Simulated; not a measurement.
# Ga: energies, forces and stress near the listed structure

Aim: see how energy, forces, stress and gap of Ga answer to random distortions, further strains and shifts, swapped elements, distortions that keep the symmetry, other functionals. Nothing is relaxed unless a step says so.

Computed with an electronic-structure code (DFT PBE, scalar-relativistic, plane waves, PAW, unless a step's input says otherwise).

### Step 1. Starting point

It takes space group P2_1/m (No. 11, monoclinic). Conventional cell: a = 2.778 Å, b = 3.282 Å, c = 4.210 Å, α = 90.00°, β = 108.61°, γ = 90.00°. Around Ga (site symmetry m) lie 8 Ga at 2.71 to 2.84 Å.

As a file:

```
Ga
1.0
     2.77842    0.00000    0.00000
     0.00000    3.28161    0.00000
    -1.34343    0.00000    3.99027
Ga
2
Direct
  0.86540 0.25000 0.22983
  0.13460 0.75000 0.77017
```

The structure comes from the Materials Project (structure only).

### Step 2. A distortion that keeps the symmetry

What differs from the listed cell: strain xx, yy, zz, yz, xz, xy = +3.0, +2.4, +1.2, +0.0, -0.3, +0.0 %; atoms moved by 0.10 Å root mean square, at most 0.10 Å.

input.yaml

```yaml
crystal:
  lattice:
    - [2.8620525897, 0.0, -0.0085853242]
    - [0.0, 3.3601705044, 0.0]
    - [-1.3961983188, 0.0, 4.042387462]
  atoms:
    - { symbol: Ga, position: [0.8448971664, 0.25, 0.2455060175] }
    - { symbol: Ga, position: [0.1551028336, 0.75, 0.7544939825] }
basis:
  ecutwfc: 420
kpoints:
  mp_grid: { grid: [16, 12, 10] }
hamiltonian:
  xc: pbe
scf:
  occupations: { method: gaussian, width: 0.1 }
output:
  forces: true
  stress: true
  eigenvalues: true
  populations: true
```

Output, shortened:

```text
Warning: RAYON_NUM_THREADS=1 ignored (pool sized by the plan → 1); use --threads N
[...]
Pseudopotentials: kind: paw
Pseudopotential: Ga, paw, valence charge 13, recommended cutoff 420 eV (normal), Ga.paw
Functional definition: PBE
[...]
Crystal: 2 atoms, lattice volume = 38.835 Å³
Basis set: ecut = 420 eV, 763 PW (Γ), exchange–correlation on 40×48×60 points (8 copies of the dense FFT grid, shifted against one another)
Bands: 17, of which v1, the nominal top of the filled ones, is band 13 counted from 1 (12 counted from 0)
Symmetry: 4 space group operations
Space group: P21/m (ITA 11), of the structure as read, at distance tolerance 3.4e-5 Å
k-points: 574 of 1920
[...]
SCF iter   1: F=—  HF=-7565.976768 eV  |F-HF|=—  |Δ(HF+E_count)|=         —  Δρ=1.17e-3  dr2=7.69e-4  ethr=1.77e-3  ⟨swp⟩=5.1  Hψ=45160  notcnv=0
[...]
SCF iter   6: F=-7565.976231 eV  HF=-7565.976231 eV  |F-HF|=4.51e-8  |Δ(HF+E_count)|=   3.57e-7  Δρ=1.51e-5  dr2=6.43e-8  ethr=3.85e-10  ⟨swp⟩=3.4  Hψ=42933  notcnv=0
[...]
SCF converged after 6 iterations
Free energy (F): -7565.976231 eV
[...]
E sigma→0 (E₀):  -7565.974320 eV
Entropy (-TS):   -0.003822 eV (-1.911 meV/atom)
Fermi energy:    9.306272 eV
[...]
--- Forces (eV/Å), atoms counted from 1 ---
  atom   1  Ga    -0.01891837     0.00000000    -0.45282053
  atom   2  Ga     0.01891837    -0.00000000     0.45282053
[...]
--- Stress (GPa, compression-positive) ---
       -2.793036       0.000000       0.269678
        0.000000       0.515419       0.000000
        0.269678       0.000000       1.570332
  P = ⅓ Tr σ = -0.2358 GPa (-2.358 kbar)
--- Band table (eV; the first three rows and the last of 574) ---
  k-point 0: bands = ["-5.8189", "-5.7850", "-5.7530", "-5.7042", "-5.4807", "-5.4793", "-5.4788", "-5.4739", "-5.4302", "-5.2925", "-1.5931", "7.4446", "7.8461", "11.0331", "14.7828", "18.1828", "18.4261"]
[...]
--- Löwdin populations: 2 sites ---
  site symbol       q [e]
     0     Ga     12.9828
     1     Ga     12.9828
  spilling = 0.001321 (of n_electrons = 26.000000)
```

Run time: 15 s. Hardware: 1 thread of an x86-64 CPU, shared host; peak memory 0.61 GiB.

Per atom:

| atom | Löwdin electrons |
| --- | --- |
| Ga1 | 12.98 |
| Ga2 | 12.98 |

### Step 3. A distortion that keeps the symmetry

The change: strain xx, yy, zz, yz, xz, xy = -4.6, -2.7, -3.4, +0.0, +0.0, +0.0 %; atoms moved by 0.15 Å root mean square, at most 0.15 Å.

input.yaml

```yaml
crystal:
  lattice:
    - [2.6517816063, 0.0, -0.0013614268]
    - [0.0, 3.1935304101, 0.0]
    - [-1.284152743, 0.0, 3.8540251849]
  atoms:
    - { symbol: Ga, position: [0.8105228923, 0.25, 0.2278263439] }
    - { symbol: Ga, position: [0.1894771077, 0.75, 0.7721736561] }
basis:
  ecutwfc: 420
kpoints:
  mp_grid: { grid: [16, 12, 10] }
hamiltonian:
  xc: pbe
scf:
  occupations: { method: gaussian, width: 0.1 }
output:
  forces: true
  stress: true
  eigenvalues: true
```

Output, shortened:

```text
Warning: RAYON_NUM_THREADS=1 ignored (pool sized by the plan → 1); use --threads N
[...]
[... 3 set-up lines as earlier in the session ...]
[...]
Crystal: 2 atoms, lattice volume = 32.632 Å³
Basis set: ecut = 420 eV, 651 PW (Γ), exchange–correlation on 36×48×60 points (8 copies of the dense FFT grid, shifted against one another)
Bands: 17, of which v1, the nominal top of the filled ones, is band 13 counted from 1 (12 counted from 0)
[... 1 set-up line as earlier in the session ...]
Space group: P21/m (ITA 11), of the structure as read, at distance tolerance 3.2e-5 Å
k-points: 574 of 1920
[...]
SCF iter   1: F=—  HF=-7565.801118 eV  |F-HF|=—  |Δ(HF+E_count)|=         —  Δρ=1.18e-3  dr2=6.03e-4  ethr=1.77e-3  ⟨swp⟩=5.1  Hψ=44947  notcnv=0
[...]
SCF iter   7: F=-7565.800449 eV  HF=-7565.800449 eV  |F-HF|=2.18e-9  |Δ(HF+E_count)|=   6.87e-8  Δρ=2.88e-6  dr2=1.95e-9  ethr=3.82e-10  ⟨swp⟩=4.3  Hψ=35985  notcnv=0
[...]
SCF converged after 7 iterations
Free energy (F): -7565.800449 eV
[...]
E sigma→0 (E₀):  -7565.799266 eV
Entropy (-TS):   -0.002366 eV (-1.183 meV/atom)
Fermi energy:    11.820302 eV
[...]
--- Forces (eV/Å), atoms counted from 1 ---
  atom   1  Ga     0.18431631     0.00000000     0.50465148
  atom   2  Ga    -0.18431631    -0.00000000    -0.50465148
[...]
--- Stress (GPa, compression-positive) ---
       12.639730       0.000000       1.043069
        0.000000      12.026806       0.000000
        1.043069       0.000000      12.649842
  P = ⅓ Tr σ = 12.4388 GPa (124.388 kbar)
--- Band table (eV; the first three rows and the last of 574) ---
  k-point 0: bands = ["-3.6331", "-3.6142", "-3.5648", "-3.5553", "-3.1537", "-3.1494", "-3.1153", "-3.0840", "-3.0830", "-2.8862", "-0.5389", "9.3526", "10.5418", "13.3781", "17.3646", "22.0984", "22.9886"]
[...]
```

Wall time 12 s (1 thread of an x86-64 CPU, shared host); peak memory 0.58 GiB.

### Step 4. A change within the space group

The change: strain xx, yy, zz, yz, xz, xy = +4.4, +1.1, +1.8, +0.0, -0.9, +0.0 %; atoms moved by 0.10 Å root mean square, at most 0.10 Å.

input.yaml

```yaml
crystal:
  lattice:
    - [2.9012005568, 0.0, -0.0237555088]
    - [0.0, 3.3168860845, 0.0]
    - [-1.4369141545, 0.0, 4.0721080283]
  atoms:
    - { symbol: Ga, position: [0.8889617193, 0.25, 0.253422465] }
    - { symbol: Ga, position: [0.1110382807, 0.75, 0.746577535] }
basis:
  ecutwfc: 420
kpoints:
  mp_grid: { grid: [16, 12, 10] }
hamiltonian:
  xc: pbe
scf:
  occupations: { method: gaussian, width: 0.1 }
output:
  forces: true
  stress: true
  eigenvalues: true
  populations: true
```

Output, shortened:

```text
Warning: RAYON_NUM_THREADS=1 ignored (pool sized by the plan → 1); use --threads N
[...]
[... 3 set-up lines as earlier in the session ...]
[...]
Crystal: 2 atoms, lattice volume = 39.072 Å³
Basis set: ecut = 420 eV, 763 PW (Γ), exchange–correlation on 40×48×60 points (8 copies of the dense FFT grid, shifted against one another)
Bands: 17, of which v1, the nominal top of the filled ones, is band 13 counted from 1 (12 counted from 0)
[... 2 set-up lines as earlier in the session ...]
k-points: 574 of 1920
[...]
SCF iter   1: F=—  HF=-7565.921948 eV  |F-HF|=—  |Δ(HF+E_count)|=         —  Δρ=1.24e-3  dr2=9.60e-4  ethr=1.77e-3  ⟨swp⟩=5.2  Hψ=45717  notcnv=0
[...]
SCF iter   6: F=-7565.921285 eV  HF=-7565.921285 eV  |F-HF|=2.07e-8  |Δ(HF+E_count)|=   3.78e-7  Δρ=1.38e-5  dr2=6.54e-8  ethr=3.85e-10  ⟨swp⟩=3.4  Hψ=41553  notcnv=0
[...]
SCF converged after 6 iterations
Free energy (F): -7565.921285 eV
[...]
E sigma→0 (E₀):  -7565.919191 eV
Entropy (-TS):   -0.004187 eV (-2.094 meV/atom)
Fermi energy:    9.197534 eV
[...]
--- Forces (eV/Å), atoms counted from 1 ---
  atom   1  Ga     0.01697865     0.00000000    -0.80034836
  atom   2  Ga    -0.01697865    -0.00000000     0.80034836
[...]
--- Stress (GPa, compression-positive) ---
       -3.788074       0.000000       0.028140
        0.000000       1.918154       0.000000
        0.028140       0.000000       2.328667
  P = ⅓ Tr σ = 0.1529 GPa (1.529 kbar)
--- Band table (eV; the first three rows and the last of 574) ---
  k-point 0: bands = ["-5.9180", "-5.8779", "-5.8392", "-5.7546", "-5.5814", "-5.5746", "-5.5601", "-5.5562", "-5.5095", "-5.3640", "-1.6381", "7.3068", "7.7680", "11.2943", "15.0111", "17.7541", "17.8753"]
[...]
--- Löwdin populations: 2 sites ---
  site symbol       q [e]
     0     Ga     12.9827
     1     Ga     12.9827
  spilling = 0.001328 (of n_electrons = 26.000000)
```

Run time: 15 s. Hardware: 1 thread of an x86-64 CPU, shared host; peak memory 0.61 GiB.

Per atom:

| atom | Löwdin electrons |
| --- | --- |
| Ga1 | 12.98 |
| Ga2 | 12.98 |

### Step 5. One element swapped, cell strained: Ga → Sc, first probe

What differs from the listed cell: Sc takes all sites of Ga, and lengths are scaled by 1.236 as a first guess of the size; strain xx, yy, zz, yz, xz, xy = +3.3, -4.6, -6.9, +0.0, -2.8, +0.0 %; atoms moved by 0.03 Å root mean square, at most 0.03 Å.

input.yaml

```yaml
crystal:
  lattice:
    - [3.5461674268, 0.0, -0.0958859879]
    - [0.0, 3.8713576802, 0.0]
    - [-1.8523617832, 0.0, 4.6368968488]
  atoms:
    - { symbol: Sc, position: [0.8606482702, 0.25, 0.2223569484] }
    - { symbol: Sc, position: [0.1393517298, 0.75, 0.7776430516] }
basis:
  ecutwfc: 420
kpoints:
  mp_grid: { grid: [6, 6, 4] }
hamiltonian:
  xc: pbe
scf:
  occupations: { method: gaussian, width: 0.1 }
output:
  forces: true
  stress: true
  eigenvalues: true
```

Output, shortened:

```text
[...]
SCF converged after 6 iterations
Free energy (F): -4270.675964 eV
[...]
E sigma→0 (E₀):  -4270.661034 eV
Entropy (-TS):   -0.029859 eV (-14.930 meV/atom)
Fermi energy:    6.659193 eV
[...]
--- Forces (eV/Å), atoms counted from 1 ---
  atom   1  Sc     0.19201458     0.00000000    -0.43797196
  atom   2  Sc    -0.19201458    -0.00000000     0.43797196
[...]
--- Stress (GPa, compression-positive) ---
       -8.370255       0.000000       0.641010
        0.000000      -7.607288       0.000000
        0.641010       0.000000      -3.664148
  P = ⅓ Tr σ = -6.5472 GPa (-65.472 kbar)
--- Band table (eV; the first three rows and the last of 56) ---
  k-point 0: bands = ["-43.2921", "-43.2373", "-22.0227", "-21.9282", "-21.8163", "-21.7841", "-21.7667", "-21.7614", "2.1610", "5.7396", "6.6747", "7.2098", "7.5559", "8.5412", "8.7454"]
[...]
```

Run time: 1.7 s. Hardware: 1 thread of an x86-64 CPU, shared host; peak memory 0.4 GiB.

### Step 6. One element swapped, cell strained: Ga → Sc

input.yaml: that of step 5 with these lines changed.

```diff
@@ -11,3 +11,3 @@
 kpoints:
-  mp_grid: { grid: [6, 6, 4] }
+  mp_grid: { grid: [14, 12, 10] }
 hamiltonian:
```

Output, shortened:

```text
Warning: RAYON_NUM_THREADS=1 ignored (pool sized by the plan → 1); use --threads N
[...]
[... 1 set-up line as earlier in the session ...]
Pseudopotential: Sc, paw, valence charge 11, recommended cutoff 420 eV (normal), Sc.paw
[... 1 set-up line as earlier in the session ...]
[...]
Crystal: 2 atoms, lattice volume = 62.970 Å³
Basis set: ecut = 420 eV, 1239 PW (Γ), exchange–correlation on 48×54×72 points (8 copies of the dense FFT grid, shifted against one another)
Bands: 15, of which v1, the nominal top of the filled ones, is band 11 counted from 1 (10 counted from 0)
[... 1 set-up line as earlier in the session ...]
Space group: P21/m (ITA 11), of the structure as read, at distance tolerance 4.0e-5 Å
k-points: 504 of 1680
[...]
SCF iter   1: F=—  HF=-4270.680250 eV  |F-HF|=—  |Δ(HF+E_count)|=         —  Δρ=3.82e-3  dr2=7.05e-3  ethr=1.77e-3  ⟨swp⟩=3.0  Hψ=30231  notcnv=0
[...]
SCF iter   6: F=-4270.678843 eV  HF=-4270.678843 eV  |F-HF|=5.20e-9  |Δ(HF+E_count)|=   3.20e-8  Δρ=4.78e-6  dr2=1.43e-8  ethr=4.55e-10  ⟨swp⟩=4.2  Hψ=24149  notcnv=0
[...]
SCF converged after 6 iterations
Free energy (F): -4270.678843 eV
[...]
E sigma→0 (E₀):  -4270.664147 eV
Entropy (-TS):   -0.029392 eV (-14.696 meV/atom)
Fermi energy:    6.669536 eV
[...]
--- Forces (eV/Å), atoms counted from 1 ---
  atom   1  Sc     0.19684934     0.00000000    -0.46738930
  atom   2  Sc    -0.19684934    -0.00000000     0.46738930
[...]
--- Stress (GPa, compression-positive) ---
       -8.512652       0.000000       0.712969
        0.000000      -7.527673       0.000000
        0.712969       0.000000      -3.607769
  P = ⅓ Tr σ = -6.5494 GPa (-65.494 kbar)
--- Band table (eV; the first three rows and the last of 504) ---
  k-point 0: bands = ["-43.2905", "-43.2357", "-22.0220", "-21.9263", "-21.8140", "-21.7823", "-21.7648", "-21.7602", "2.1618", "5.7402", "6.6786", "7.2104", "7.5565", "8.5439", "8.7451"]
[...]
```

Run time: 13 s. Hardware: 1 thread of an x86-64 CPU, shared host; peak memory 0.69 GiB.

(Continued in part 2 of 2.)
